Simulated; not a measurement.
# S: further runs on the relaxed cell, part 2 of 3

This session takes S and sets out to relax it again with other functionals.

DFT PBE+D3(BJ), scalar-relativistic, plane waves, PAW. The steps go on from the part before. Steps at another level of theory say so in their titles or inputs.

## Step 3: The cell under PBE

Contents of input.yaml:

```yaml
crystal:
  lattice:
    - [5.284535353, 3.0510279086, 1.3935484991]
    - [-5.284535353, 3.0510279086, 1.3935484991]
    - [0.0, -6.1020558172, 1.393548499]
  atoms:
    - { symbol: S, position: [0.2601435009, 0.1498985342, 0.9126932014] }
    - { symbol: S, position: [0.9126932014, 0.2601435009, 0.1498985342] }
    - { symbol: S, position: [0.1498985342, 0.9126932014, 0.2601435009] }
    - { symbol: S, position: [0.7398564991, 0.8501014658, 0.0873067986] }
    - { symbol: S, position: [0.0873067986, 0.7398564991, 0.8501014658] }
    - { symbol: S, position: [0.8501014658, 0.0873067986, 0.7398564991] }
basis:
  ecutwfc: 420
kpoints:
  mp_grid: { grid: [6, 6, 6] }
hamiltonian:
  xc: pbe
scf:
  occupations: { method: gaussian, width: 0.02 }
output:
  forces: true
  stress: true
  eigenvalues: true
relax:
  adjacent_minimum: "off"
  f_tol: 0.005
  max_steps: 50
  cell: { stress_tol: 0.05 }
```

On the command line:

```bash
$ dft run input.yaml --threads 2 --pin off --max-ram 5120MiB --backend cpu --events-out ev --progress --plain --runs-dir out
```

The program printed:

```text
Warning: RAYON_NUM_THREADS=2 ignored (pool sized by the plan → 2); use --threads N
Engine: dft, aarch64-unknown-linux-gnu
Pseudopotentials: kind: paw
Pseudopotential: S, paw, valence charge 6, recommended cutoff 420 eV (normal), S.paw
Functional definition: PBE
  parameter kappa = 0.804
  parameter beta = 0.06672455060314922
  exchange = pbe_x(kappa = kappa, mu = beta*pi^2/3)
  correlation = pbe_c(beta = beta)
Crystal: 6 atoms, lattice volume = 134.811 Å³
Basis set: ecut = 420 eV, 2645 PW (Γ), exchange–correlation on 90×90×90 points (8 copies of the dense FFT grid, shifted against one another)
Bands: 24, of which v1, the nominal top of the filled ones, is band 18 counted from 1 (17 counted from 0)
Symmetry: 6 space group operations
Space group: R-3 (ITA 148), of the structure as read, at distance tolerance 5.1e-5 Å
k-points: 40 of 216
Non-local potential: S, projectors of the file, l = 0: 2, l = 1: 2, l = 2: 2
PAW form: soft (Blöchl's): semilocal exchange-correlation on the pseudo side does not see the compensation charge
PAW one-centre angular grid: S, 110 points (default); XC on 64 Gauss nodes
Initial density: superposition of atomic densities (neutral atoms: chi_scale 0, normalization atom), corrected by the library's trained network
Initial wavefunctions: pseudopotential atomic-orbital guess
Functional: x = pbe(κ = 0.804, μ = 0.2195149727645171), c = pbe(β = 0.06672455060314922)
SCF iter   1: F=—  HF=-5411.725132 eV  |F-HF|=—  |Δ(HF+E_count)|=         —  Δρ=2.70e-3  dr2=7.37e-3  ethr=1.77e-3  ⟨swp⟩=7.9  Hψ=5337  notcnv=0
preconditioner: auto → Resta (q_TF=auto, 2.189 Å⁻¹)  ε∞=4.9  [insulator: Δε(μ)=1.870 eV  Ē_g=9.671 eV  σ=0.020 eV  W_gap=1.00  n_scr=24 (ndim 8)  ℏωp=19.2 eV  f_vac=0.001  D(μ)=0.00/eV (n_scr^D=0)  ε∞_Penn≈4.9]
SCF iter   2: F=—  HF=-5411.724642 eV  |F-HF|=—  |Δ(HF+E_count)|=   4.90e-4  Δρ=1.41e-3  dr2=1.47e-3  ethr=2.05e-5  ⟨swp⟩=2.0  Hψ=2172  notcnv=0  defer=57
SCF iter   3: F=—  HF=-5411.725564 eV  |F-HF|=—  |Δ(HF+E_count)|=   9.22e-4  Δρ=3.13e-4  dr2=1.03e-4  ethr=4.09e-6  ⟨swp⟩=2.2  Hψ=1455  notcnv=0  defer=57
SCF iter   4: F=—  HF=-5411.725643 eV  |F-HF|=—  |Δ(HF+E_count)|=   7.94e-5  Δρ=6.79e-5  dr2=6.35e-6  ethr=2.85e-7  ⟨swp⟩=2.6  Hψ=1671  notcnv=0  defer=57
SCF iter   5: F=—  HF=-5411.725726 eV  |F-HF|=—  |Δ(HF+E_count)|=   8.31e-5  Δρ=1.23e-5  dr2=2.62e-7  ethr=1.76e-8  ⟨swp⟩=2.1  Hψ=1402  notcnv=0  defer=57
SCF iter   6: F=-5411.725727 eV  HF=-5411.725727 eV  |F-HF|=1.87e-8  |Δ(HF+E_count)|=   3.76e-7  Δρ=2.85e-6  dr2=1.63e-8  ethr=2.78e-10  ⟨swp⟩=8.3  Hψ=4368  notcnv=0
SCF 1 converged in 6 iterations: F = -5411.725727 eV  dr2 = 1.63e-8
relax step   1: F+E_penalty+E_count = -5411.72572689 eV  Δ(F+E_penalty+E_count) = +0.000e0 eV  max|allowed force component| = 2.047e-2 eV/Å  Δτ_max = 0.0000 Å  P = +2.067 GPa  Ω = 134.811 Å³  (6 SCF iters, dr2 threshold 1.00e-7 eV, accepted)
Crystal: 6 atoms, lattice volume = 152.471 Å³
Basis set: ecut = 420 eV, 3017 PW (Γ), exchange–correlation on 90×90×90 points (8 copies of the dense FFT grid, shifted against one another)
Initial density: handed on by an earlier stage of this run
Initial wavefunctions: those handed on with the density
iter 1 solved again at ethr=1.09e-4 eV; its pass at ethr=3.10e-3 eV (dr2=3.93e-2 eV) is discarded
SCF iter   1: F=—  HF=-5411.873348 eV  |F-HF|=—  |Δ(HF+E_count)|=         —  Δρ=7.26e-3  dr2=4.15e-2  ethr=1.09e-4  ⟨swp⟩=2.9  Hψ=6446  notcnv=0
preconditioner: auto → Resta (q_TF=auto, 2.145 Å⁻¹)  ε∞=4.5  [insulator: Δε(μ)=1.953 eV  Ē_g=9.598 eV  σ=0.020 eV  W_gap=1.00  n_scr=24 (ndim 8)  ℏωp=18.0 eV  f_vac=0.015  D(μ)=0.00/eV (n_scr^D=0)  ε∞_Penn≈4.5]
SCF iter   2: F=—  HF=-5411.871986 eV  |F-HF|=—  |Δ(HF+E_count)|=   1.36e-3  Δρ=3.85e-3  dr2=1.08e-2  ethr=1.09e-4  ⟨swp⟩=2.0  Hψ=1140  notcnv=0
SCF iter   3: F=—  HF=-5411.873672 eV  |F-HF|=—  |Δ(HF+E_count)|=   1.69e-3  Δρ=5.32e-4  dr2=3.59e-4  ethr=3.00e-5  ⟨swp⟩=2.0  Hψ=1210  notcnv=0
SCF iter   4: F=—  HF=-5411.873911 eV  |F-HF|=—  |Δ(HF+E_count)|=   2.39e-4  Δρ=1.00e-4  dr2=1.93e-5  ethr=9.98e-7  ⟨swp⟩=2.3  Hψ=1553  notcnv=0
SCF iter   5: F=—  HF=-5411.873937 eV  |F-HF|=—  |Δ(HF+E_count)|=   2.59e-5  Δρ=2.83e-5  dr2=1.46e-6  ethr=5.35e-8  ⟨swp⟩=2.0  Hψ=1457  notcnv=0
SCF iter   6: F=-5411.873940 eV  HF=-5411.873940 eV  |F-HF|=1.02e-7  |Δ(HF+E_count)|=   2.90e-6  Δρ=4.85e-6  dr2=5.20e-8  ethr=1.67e-9  ⟨swp⟩=6.0  Hψ=4318  notcnv=0
SCF 2 converged in 6 iterations: F = -5411.873940 eV  dr2 = 5.20e-8
relax step   2: F+E_penalty+E_count = -5411.87393991 eV  Δ(F+E_penalty+E_count) = -1.482e-1 eV  max|allowed force component| = 3.027e-2 eV/Å  Δτ_max = 0.0714 Å  P = +0.833 GPa  Ω = 152.471 Å³  energy of the carried Pulay correction = -6.192e-4 eV  (6 SCF iters, dr2 threshold 6.00e-7 eV, accepted)
Crystal: 6 atoms, lattice volume = 164.199 Å³
Basis set: ecut = 420 eV, 3185 PW (Γ), exchange–correlation on 90×90×90 points (8 copies of the dense FFT grid, shifted against one another)
iter 1 solved again at ethr=3.49e-5 eV; its pass at ethr=3.10e-3 eV (dr2=1.26e-2 eV) is discarded
SCF iter   1: F=—  HF=-5411.916008 eV  |F-HF|=—  |Δ(HF+E_count)|=         —  Δρ=3.79e-3  dr2=1.37e-2  ethr=3.49e-5  ⟨swp⟩=3.0  Hψ=6586  notcnv=0
preconditioner: auto → Resta (q_TF=auto, 2.119 Å⁻¹)  ε∞=4.3  [insulator: Δε(μ)=2.066 eV  Ē_g=9.569 eV  σ=0.020 eV  W_gap=1.00  n_scr=24 (ndim 8)  ℏωp=17.4 eV  f_vac=0.035  D(μ)=0.00/eV (n_scr^D=0)  ε∞_Penn≈4.3]
SCF iter   2: F=—  HF=-5411.915283 eV  |F-HF|=—  |Δ(HF+E_count)|=   7.25e-4  Δρ=2.01e-3  dr2=3.52e-3  ethr=3.49e-5  ⟨swp⟩=2.7  Hψ=1416  notcnv=0
SCF iter   3: F=—  HF=-5411.915748 eV  |F-HF|=—  |Δ(HF+E_count)|=   4.65e-4  Δρ=2.70e-4  dr2=1.05e-4  ethr=9.77e-6  ⟨swp⟩=2.2  Hψ=1464  notcnv=0
SCF iter   4: F=—  HF=-5411.915844 eV  |F-HF|=—  |Δ(HF+E_count)|=   9.66e-5  Δρ=5.08e-5  dr2=5.09e-6  ethr=2.91e-7  ⟨swp⟩=2.6  Hψ=1653  notcnv=0
SCF iter   5: F=-5411.915854 eV  HF=-5411.915853 eV  |F-HF|=4.14e-7  |Δ(HF+E_count)|=   8.68e-6  Δρ=9.51e-6  dr2=2.28e-7  ethr=1.67e-9  ⟨swp⟩=7.0  Hψ=4723  notcnv=0
SCF 3 converged in 5 iterations: F = -5411.915854 eV  dr2 = 2.28e-7
relax step   3: F+E_penalty+E_count = -5411.91585358 eV  Δ(F+E_penalty+E_count) = -4.191e-2 eV  max|allowed force component| = 5.860e-2 eV/Å  Δτ_max = 0.0347 Å  P = +0.490 GPa  Ω = 164.199 Å³  energy of the carried Pulay correction = -9.903e-4 eV  (5 SCF iters, dr2 threshold 6.00e-7 eV, accepted)
[... from here on, the SCF cycles and remarks between the steps are left out ...]
relax step   4: F+E_penalty+E_count = -5411.88865646 eV  Δ(F+E_penalty+E_count) = +2.720e-2 eV  max|allowed force component| = 5.223e-1 eV/Å  Δτ_max = 0.0099 Å  P = -1.263 GPa  Ω = 172.858 Å³  energy of the carried Pulay correction = -1.246e-3 eV  (5 SCF iters, dr2 threshold 6.00e-7 eV, rejected (line search))
relax step   5: F+E_penalty+E_count = -5411.92688985 eV  Δ(F+E_penalty+E_count) = -1.104e-2 eV  max|allowed force component| = 1.436e-2 eV/Å  Δτ_max = 0.0086 Å  P = +0.107 GPa  Ω = 169.222 Å³  energy of the carried Pulay correction = -1.141e-3 eV  (8 SCF iters, accepted)
relax step   6: F+E_penalty+E_count = -5411.93260101 eV  Δ(F+E_penalty+E_count) = -5.711e-3 eV  max|allowed force component| = 1.118e-2 eV/Å  Δτ_max = 0.0113 Å  P = +0.081 GPa  Ω = 174.121 Å³  energy of the carried Pulay correction = -1.283e-3 eV  (5 SCF iters, dr2 threshold 2.78e-7 eV, accepted)
relax step   7: F+E_penalty+E_count = -5411.93419724 eV  Δ(F+E_penalty+E_count) = -1.596e-3 eV  max|allowed force component| = 7.250e-3 eV/Å  Δτ_max = 0.0081 Å  P = -0.056 GPa  Ω = 177.716 Å³  energy of the carried Pulay correction = -1.384e-3 eV  (5 SCF iters, dr2 threshold 5.39e-8 eV, accepted)
relax step   8: F+E_penalty+E_count = -5411.93452904 eV  Δ(F+E_penalty+E_count) = -3.318e-4 eV  max|allowed force component| = 3.943e-3 eV/Å  Δτ_max = 0.0085 Å  P = -0.019 GPa  Ω = 176.934 Å³  energy of the carried Pulay correction = -1.362e-3 eV  (5 SCF iters, dr2 threshold 2.20e-8 eV, accepted)
relax step   9: F+E_penalty+E_count = -5411.93465914 eV  Δ(F+E_penalty+E_count) = -1.301e-4 eV  max|allowed force component| = 3.742e-3 eV/Å  Δτ_max = 0.0033 Å  P = -0.017 GPa  Ω = 176.705 Å³  energy of the carried Pulay correction = -1.356e-3 eV  (6 SCF iters, accepted)
relax step  10: F+E_penalty+E_count = -5411.93478931 eV  Δ(F+E_penalty+E_count) = -1.302e-4 eV  max|allowed force component| = 3.506e-3 eV/Å  Δτ_max = 0.0072 Å  P = -0.007 GPa  Ω = 176.241 Å³  energy of the carried Pulay correction = -1.343e-3 eV  (8 SCF iters, accepted)
relax step  11: F+E_penalty+E_count = -5411.95156155 eV  Δ(F+E_penalty+E_count) = -1.677e-2 eV  max|allowed force component| = 6.456e-3 eV/Å  Δτ_max = 0.0000 Å  P = +0.124 GPa  Ω = 176.241 Å³  stress off target by 2.50e-1 GPa  SCF on the basis re-selected at this cell (its energy is not comparable with the rows above)  (6 SCF iters)
relax step  12: F+E_penalty+E_count = -5411.95902697 eV  Δ(F+E_penalty+E_count) = -7.465e-3 eV  max|allowed force component| = 4.302e-2 eV/Å  Δτ_max = 0.0158 Å  P = +0.048 GPa  Ω = 183.979 Å³  energy of the carried Pulay correction = -2.721e-4 eV  (5 SCF iters, dr2 threshold 1.56e-7 eV, accepted)
relax step  13: F+E_penalty+E_count = -5411.95987091 eV  Δ(F+E_penalty+E_count) = -8.439e-4 eV  max|allowed force component| = 1.296e-1 eV/Å  Δτ_max = 0.0302 Å  P = +0.060 GPa  Ω = 189.735 Å³  energy of the carried Pulay correction = -5.937e-4 eV  (6 SCF iters, dr2 threshold 1.16e-7 eV, accepted)
relax step  14: F+E_penalty+E_count = -5411.96487856 eV  Δ(F+E_penalty+E_count) = -5.008e-3 eV  max|allowed force component| = 1.275e-3 eV/Å  Δτ_max = 0.0051 Å  P = +0.006 GPa  Ω = 190.726 Å³  energy of the carried Pulay correction = -6.551e-4 eV  (5 SCF iters, dr2 threshold 6.00e-7 eV, accepted)
relax step  15: F+E_penalty+E_count = -5411.96523923 eV  Δ(F+E_penalty+E_count) = -3.607e-4 eV  max|allowed force component| = 9.727e-3 eV/Å  Δτ_max = 0.0067 Å  P = +0.029 GPa  Ω = 192.819 Å³  energy of the carried Pulay correction = -7.834e-4 eV  (7 SCF iters, accepted)
relax step  16: F+E_penalty+E_count = -5411.96533472 eV  Δ(F+E_penalty+E_count) = -9.549e-5 eV  max|allowed force component| = 1.523e-3 eV/Å  Δτ_max = 0.0055 Å  P = +0.006 GPa  Ω = 192.476 Å³  energy of the carried Pulay correction = -7.622e-4 eV  (6 SCF iters, dr2 threshold 5.91e-9 eV, accepted)
relax step  17: F+E_penalty+E_count = -5411.96757657 eV  Δ(F+E_penalty+E_count) = -2.242e-3 eV  max|allowed force component| = 9.587e-4 eV/Å  Δτ_max = 0.0000 Å  P = +0.020 GPa  Ω = 192.476 Å³  stress off target by 5.36e-2 GPa  SCF on the basis re-selected at this cell (its energy is not comparable with the rows above)  (5 SCF iters)
relax step  18: F+E_penalty+E_count = -5411.96805535 eV  Δ(F+E_penalty+E_count) = -4.788e-4 eV  max|allowed force component| = 6.535e-4 eV/Å  Δτ_max = 0.0065 Å  P = +0.017 GPa  Ω = 193.254 Å³  energy of the carried Pulay correction = -1.861e-5 eV  (6 SCF iters, dr2 threshold 7.19e-9 eV, accepted)
iter 1 solved again at ethr=4.22e-7 eV; its pass at ethr=3.10e-3 eV (dr2=1.52e-4 eV) is discarded
SCF iter   1: F=—  HF=-5411.968080 eV  |F-HF|=—  |Δ(HF+E_count)|=         —  Δρ=3.24e-6  dr2=3.10e-9  ethr=4.22e-7  ⟨swp⟩=3.0  Hψ=8175  notcnv=0
eigensolver tolerance schedule: the retry pair's looser diagonalisation over-reported the residual by 49124.78 of it (diagonalisation noise at an unbounded share of the residual, at the tolerance the schedule requests for it); recorded, not acted on — ethr = c·dr2/N_el stays at c = 1.0e-1
preconditioner: auto → Resta (q_TF=auto, 2.062 Å⁻¹)  ε∞=3.8  [insulator: Δε(μ)=2.422 eV  Ē_g=9.496 eV  σ=0.020 eV  W_gap=1.00  n_scr=24 (ndim 8)  ℏωp=16.0 eV  f_vac=0.165  D(μ)=0.00/eV (n_scr^D=0)  ε∞_Penn≈3.8]
SCF iter   2: F=—  HF=-5411.968076 eV  |F-HF|=—  |Δ(HF+E_count)|=   4.88e-6  Δρ=1.72e-6  dr2=1.20e-9  ethr=8.60e-12  ⟨swp⟩=3.0  Hψ=2360  notcnv=0
SCF iter   3: F=—  HF=-5411.968076 eV  |F-HF|=—  |Δ(HF+E_count)|=   1.28e-7  Δρ=9.13e-7  dr2=3.55e-10  ethr=3.32e-12  ⟨swp⟩=2.0  Hψ=1381  notcnv=0
SCF iter   4: F=-5411.968076 eV  HF=-5411.968076 eV  |F-HF|=2.00e-10  |Δ(HF+E_count)|=   4.65e-8  Δρ=1.01e-7  dr2=2.90e-11  ethr=1.00e-12  ⟨swp⟩=3.1  Hψ=4030  notcnv=0
SCF 19 converged in 4 iterations: F = -5411.968076 eV  dr2 = 2.90e-11
relax step  19: F+E_penalty+E_count = -5411.96807569 eV  Δ(F+E_penalty+E_count) = -2.034e-5 eV  max|allowed force component| = 6.531e-4 eV/Å  Δτ_max = 0.0000 Å  P = +0.017 GPa  Ω = 193.254 Å³  stress off target by 4.30e-2 GPa  SCF on the basis re-selected at this cell (its energy is not comparable with the rows above)  (4 SCF iters)
basis re-selected at this cell: Δ(F+E_penalty+E_count) = -2.034e-5 eV, ΔP = -0.000 GPa vs the last step (what re-selecting the basis moved, of the pressure what is left beyond the Pulay correction that the steps carried, after the strain that the cell walked since its last selection, with what the two solves' SCF thresholds leave and, on support functions, any second-order correction that the steps lacked; it is no measure of the basis error at this ecutwfc). This SCF's stress stands 4.30e-2 GPa from its target on what of the cell is left free (relax.cell.stress_tol is 5.00e-2 GPa) and its largest allowed force component is 6.53e-4 eV/Å (relax.f_tol is 5.00e-3 eV/Å): within both
SCF converged after 4 iterations
Free energy (F): -5411.968076 eV
Harris-Foulkes:  -5411.968076 eV  (|F-HF|=2.00e-10)
Internal energy: -5411.968076 eV  (E = F + TS)
E sigma→0 (E₀):  -5411.968076 eV
Fermi energy:    2.198237 eV
--- Per-component energies (eV) ---
  E_band       = -180.721842
  E_kinetic    = 634.137078
  E_local      = -1432.744446  (includes V_loc(G=0)·N_el)
  E_nonlocal   = 173.603492
  E_hartree    = 496.036278
  E_xc         = -577.825196
  E_vxc        = -517.841784  (∫ρ·V_xc dr)
  E_paw        = -3601.585235  (= ΣΔE_a)
  E_vpaw       = -29.948697  (= ΣTr[D̂ρ^β])
  E_aug_tail   = 0.000010  (compensation charges beyond the density's cutoff)
  E_ewald      = -1103.590056
  E_smearing   = -0.000000  (= −TS)
  E_closure    = 0.000000  (closes the sum)
  Σ components = -5411.968076   (vs F -5411.968076, Δ=0.00e0)
--- Forces (eV/Å), atoms counted from 1 ---
  atom   1  S      0.00056914    -0.00032043    -0.00046451
  atom   2  S     -0.00000706     0.00065310    -0.00046451
  atom   3  S     -0.00056207    -0.00033267    -0.00046451
  atom   4  S     -0.00056914     0.00032043     0.00046451
  atom   5  S      0.00000706    -0.00065310     0.00046451
  atom   6  S      0.00056207     0.00033267     0.00046451
  max |Σ_I F_I| component: 1.15e-17 eV/Å
--- Stress (GPa, compression-positive) ---
        0.004091       0.000000       0.000000
       -0.000000       0.004091      -0.000000
        0.000000      -0.000000       0.042964
  P = ⅓ Tr σ = 0.0170 GPa (0.170 kbar)
--- Band table (eV; the first three rows and the last of 40) ---
  k-point 0: bands = ["-15.1863", "-13.4471", "-13.4471", "-10.1597", "-10.1597", "-7.5120", "-4.7872", "-4.1908", "-3.5304", "-3.5304", "-1.9580", "-1.9580", "-1.9536", "0.3292", "0.3292", "0.3659", "0.3659", "0.5873", "3.6527", "3.6527", "4.7496", "4.8286", "4.8286", "4.9225"]
  k-point 1: bands = ["-15.1742", "-13.4683", "-13.4485", "-10.1686", "-10.1348", "-7.5155", "-4.7980", "-4.1180", "-3.5602", "-3.5068", "-2.0997", "-1.9663", "-1.9575", "0.1724", "0.2974", "0.3849", "0.4430", "0.6933", "3.6568", "3.6766", "4.5656", "4.8619", "4.8778", "5.0364"]
  k-point 2: bands = ["-15.1493", "-13.5109", "-13.4514", "-10.1860", "-10.0851", "-7.5247", "-4.8184", "-4.0104", "-3.5302", "-3.4448", "-2.4117", "-1.9998", "-1.9601", "0.0278", "0.2788", "0.3215", "0.4325", "0.8895", "3.7047", "3.7848", "4.3952", "4.9282", "4.9659", "5.1016"]
  k-point 39: bands = ["-15.0788", "-13.5492", "-13.5492", "-10.1491", "-10.1491", "-7.2598", "-4.8968", "-3.6146", "-3.6146", "-3.3860", "-2.2465", "-2.2448", "-2.2448", "-0.1253", "-0.1253", "0.2778", "0.2778", "0.8629", "3.4572", "3.4572", "4.5989", "5.0131", "5.4234", "5.4234"]
--- Relaxed structure (16 steps of the walk, 15 accepted, 3 SCFs on fresh bases) ---
  F+E_penalty+E_count = -5411.96807569 eV   max|allowed force component| = 6.531e-4 eV/Å   (the final SCF, on the basis selected at the relaxed cell)
  cell:  # Å, volume = 193.2538 Å³
    - [5.531640061390156, 3.193693878493766, 1.823180513619636]
    - [-5.531640061390156, 3.193693878493766, 1.8231805136196366]
    - [-1.6756266479457334e-16, -6.38738775701741, 1.823180513567299]
  atoms:
    - { symbol: S, position: [0.2269854840336048, 0.12330482437059898, 0.8948866681066993] }
    - { symbol: S, position: [0.8948866681066995, 0.22698548403360494, 0.12330482437059898] }
    - { symbol: S, position: [0.12330482437059886, 0.8948866681066994, 0.22698548403360477] }
    - { symbol: S, position: [0.773014515966395, 0.8766951756294008, 0.10511333189330069] }
    - { symbol: S, position: [0.10511333189330052, 0.7730145159663951, 0.876695175629401] }
    - { symbol: S, position: [0.8766951756294009, 0.10511333189330041, 0.7730145159663948] }
```

Run time: 61 s. Hardware: 2 threads of Arm Neoverse V2, shared host; peak memory 0.51 GiB.

Step by step:

```csv
step,E - E(step 1) (eV/cell),largest force component (eV/Å),pressure (GPa),volume (Å³)
1,0.0000,0.0205,2.07,134.81
2,-0.1482,0.0303,0.83,152.47
3,-0.1901,0.0586,0.49,164.20
4,-0.1629,0.5223,-1.26,172.86
5,-0.2012,0.0144,0.11,169.22
6,-0.2069,0.0112,0.08,174.12
7,-0.2085,0.0073,-0.06,177.72
8,-0.2088,0.0039,-0.02,176.93
9,-0.2089,0.0037,-0.02,176.70
10,-0.2091,0.0035,-0.01,176.24
11,-0.2258,0.0065,0.12,176.24
12,-0.2333,0.0430,0.05,183.98
13,-0.2341,0.1296,0.06,189.74
14,-0.2392,0.0013,0.01,190.73
15,-0.2395,0.0097,0.03,192.82
16,-0.2396,0.0015,0.01,192.48
17,-0.2419,0.0010,0.02,192.48
18,-0.2423,0.0007,0.02,193.25
19,-0.2423,0.0007,0.02,193.25
```

Step 1 is the start. Steps 11, 17, 19 each repeat the geometry before them on a plane-wave basis chosen anew, so the energy can jump there without any move. Step 4 was tried and not accepted.

Lengths and angles in the start's conventional setting:

|  | before | after | change |
| --- | --- | --- | --- |
| a (Å) | 10.569 | 11.063 | +4.7 % |
| b (Å) | 10.569 | 11.063 | +4.7 % |
| c (Å) | 4.181 | 5.470 | +30.8 % |
| volume (Å³/atom) | 22.47 | 32.21 | +43.4 % |
| shortest distance (Å) | 2.081 | 2.082 | 0.0 % |
| space group (0.01 Å) | R-3 | R-3 | same |

The end holds layers, chains or molecules that no bond joins, and this functional has no dispersion term, so the space between them comes out too large.

The run keeps the 6 symmetry operations of the start, so it could not have lowered the symmetry.

(Part 2 of 3 ends here.)
